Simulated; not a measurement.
**Molecular dynamics of K3P**

Input:

```yaml
crystal:
  lattice:
    - [-5.944618, -10.296381, 0.0]
    - [8.916927, -5.14819, 0.0]
    - [0.0, 0.0, 10.499944]
  atoms:
    - { symbol: K, position: [0.48297465, 0.38389587, 0.61917857] }
    - { symbol: K, position: [0.53329071, 0.69359182, 0.10534603] }
    - { symbol: K, position: [0.51586717, 0.71413919, 0.44453728] }
    - { symbol: K, position: [0.44605979, 0.32010394, 0.9019714] }
    - { symbol: K, position: [0.74788669, 0.48786765, 0.74503937] }
    - { symbol: K, position: [0.70740022, 0.4373431, 0.30167689] }
    - { symbol: P, position: [0.51508207, 0.66373857, 0.75522074] }
    - { symbol: P, position: [0.47022981, 0.34190641, 0.28615354] }
    - { symbol: K, position: [0.21668396, 0.87767406, 0.52008939] }
    - { symbol: K, position: [0.22588625, 0.2030992, 0.10239752] }
    - { symbol: K, position: [0.30429508, 0.18301795, 0.45575829] }
    - { symbol: K, position: [0.20100883, 0.92142877, 0.90878095] }
    - { symbol: K, position: [0.55255213, -0.0101455, 0.77554276] }
    - { symbol: K, position: [0.50735135, 0.0465192, 0.23354584] }
    - { symbol: P, position: [0.218332, 0.1885251, 0.77904188] }
    - { symbol: P, position: [0.28864741, 0.86734167, 0.22489971] }
    - { symbol: K, position: [0.01689344, 0.31882086, 0.52037549] }
    - { symbol: K, position: [0.02278032, 0.67680486, 0.0952715] }
    - { symbol: K, position: [-0.03621912, 0.60826008, 0.39586012] }
    - { symbol: K, position: [-0.03222455, 0.31749424, 0.89945744] }
    - { symbol: K, position: [0.22202379, 0.52626061, 0.77557542] }
    - { symbol: K, position: [0.27145927, 0.5217001, 0.26041633] }
    - { symbol: P, position: [0.00477252, 0.71988393, 0.79130033] }
    - { symbol: P, position: [-0.04419494, 0.32888135, 0.1942539] }
    - { symbol: K, position: [0.81602107, 0.8751939, 0.58771238] }
    - { symbol: K, position: [0.74829007, 0.16593912, 0.10623228] }
    - { symbol: K, position: [0.72210124, 0.1938226, 0.45183337] }
    - { symbol: K, position: [0.76560145, 0.74072866, 0.91851113] }
    - { symbol: K, position: [0.0095459, 0.02738728, 0.7696021] }
    - { symbol: K, position: [-0.01938848, -0.01276154, 0.20322129] }
    - { symbol: P, position: [0.7323568, 0.16533195, 0.72238004] }
    - { symbol: P, position: [0.74247333, 0.85477951, 0.21652975] }
basis:
  ecutwfc: 420.0
kpoints:
  mp_grid: { grid: [1, 1, 1] }
hamiltonian:
  xc: pbesol
scf:
  occupations: { method: fermi_dirac, width: 0.1 }
  lower_state_search: "off"
md:
  timestep: 2
  n_steps: 300
  ensemble: nvt_langevin
  temperature: 720.0
  initial_velocities: maxwell_boltzmann
  seed: 539160
  friction: 0.02
  temperature_schedule:
    - { n_steps: 225, end_temperature: 300.0 }
    - { n_steps: 75, end_temperature: 300.0 }
```

Command:

```bash
$ dft run input.yaml --threads 2 --pin off --max-ram 5120MiB --backend cpu --events-out ev --progress --plain --runs-dir out
```

It goes on from the last frame of an earlier run, with new velocities.

Output, in part (step lines):

```
md step     0: t =     0.00 fs  T =   697.5 K (target 720.0 K)  F+E_penalty+E_count = -42307.32246418 eV  E_kin = 2.885083 eV  (9 SCF iters)
md step     1: t =     2.00 fs  T =   648.0 K (target 719.1 K)  F+E_penalty+E_count = -42307.30569138 eV  E_kin = 2.680309 eV  (7 SCF iters)
md step     2: t =     4.00 fs  T =   667.5 K (target 717.2 K)  F+E_penalty+E_count = -42307.28929671 eV  E_kin = 2.761196 eV  (7 SCF iters)
md step     3: t =     6.00 fs  T =   691.6 K (target 715.3 K)  F+E_penalty+E_count = -42307.27108895 eV  E_kin = 2.860745 eV  (7 SCF iters)
md step     4: t =     8.00 fs  T =   710.7 K (target 713.5 K)  F+E_penalty+E_count = -42307.25281135 eV  E_kin = 2.939484 eV  (7 SCF iters)
md step     5: t =    10.00 fs  T =   792.5 K (target 711.6 K)  F+E_penalty+E_count = -42307.24010362 eV  E_kin = 3.277930 eV  (6 SCF iters)
md step     6: t =    12.00 fs  T =   795.3 K (target 709.7 K)  F+E_penalty+E_count = -42307.23258054 eV  E_kin = 3.289653 eV  (6 SCF iters)
md step     7: t =    14.00 fs  T =   771.7 K (target 707.9 K)  F+E_penalty+E_count = -42307.23407136 eV  E_kin = 3.191944 eV  (6 SCF iters)
[... lines left out ...]
```

The steps, from the saved trajectory:

```tsv
time (fs)	T (K)	potential energy less start (eV)
0.0	698	0.000
20.0	653	0.068
40.0	830	-0.119
60.0	779	-0.054
80.0	574	-0.027
100.0	526	0.015
120.0	622	0.065
140.0	753	-0.217
160.0	721	-0.264
180.0	618	-0.179
200.0	610	-0.036
220.0	603	0.066
240.0	555	-0.164
260.0	719	-0.573
280.0	536	-0.815
300.0	494	-0.937
320.0	478	-1.039
340.0	569	-1.300
360.0	399	-1.632
380.0	433	-1.742
400.0	359	-1.694
420.0	242	-1.658
440.0	330	-1.805
460.0	353	-1.961
480.0	343	-2.004
500.0	287	-1.977
520.0	258	-1.959
540.0	351	-2.092
560.0	337	-2.185
580.0	240	-2.103
600.0	411	-2.068
```

The run went to its last step. The schedule's set-point averaged 335 K over the second half and the system 367 K. A run of 0.6 ps of so small a system gives no equilibrium averages. Limits of this set-up: coarse k mesh.

Mean squared displacements from the first frame to the last, about the centre of mass: K 0.43 Å², P 0.39 Å².

Last frame:

```xyz
32
Lattice="-5.9446 -10.2964 0.0000 8.9169 -5.1482 0.0000 0.0000 0.0000 10.4999" Properties=species:S:1:pos:R:3
K -0.202 -7.023 5.750
K 2.770 -8.316 1.023
K 2.811 -8.525 4.762
K 0.348 -6.723 9.440
K -0.253 -10.344 7.671
K 0.032 -10.221 2.983
P 2.954 -8.419 8.213
P -0.313 -6.762 2.577
K 6.118 -6.995 5.923
K 0.265 -3.508 0.830
K 0.037 -3.807 4.285
K 6.007 -6.587 9.522
K -3.083 -4.997 7.906
K -2.875 -5.059 2.778
P 0.068 -3.323 7.790
P 6.093 -6.664 2.754
K 2.162 -1.404 5.781
K 5.455 -3.780 0.838
K 6.160 -3.510 4.393
K 3.124 -1.602 9.499
K 3.049 -5.198 7.420
K 3.036 -5.245 3.203
P 6.242 -3.387 8.177
P 3.150 -1.668 2.622
K 2.535 -12.161 6.274
K -2.598 -8.654 0.553
K -3.169 -8.207 4.704
K 2.480 -11.781 9.985
K 0.248 -0.059 8.261
K -0.112 0.367 2.246
P -2.916 -8.314 7.794
P 2.864 -11.784 3.162
```

Run time: 36 min on 2 threads of Arm Neoverse V1, with other jobs on the host, peak memory 1 GiB.
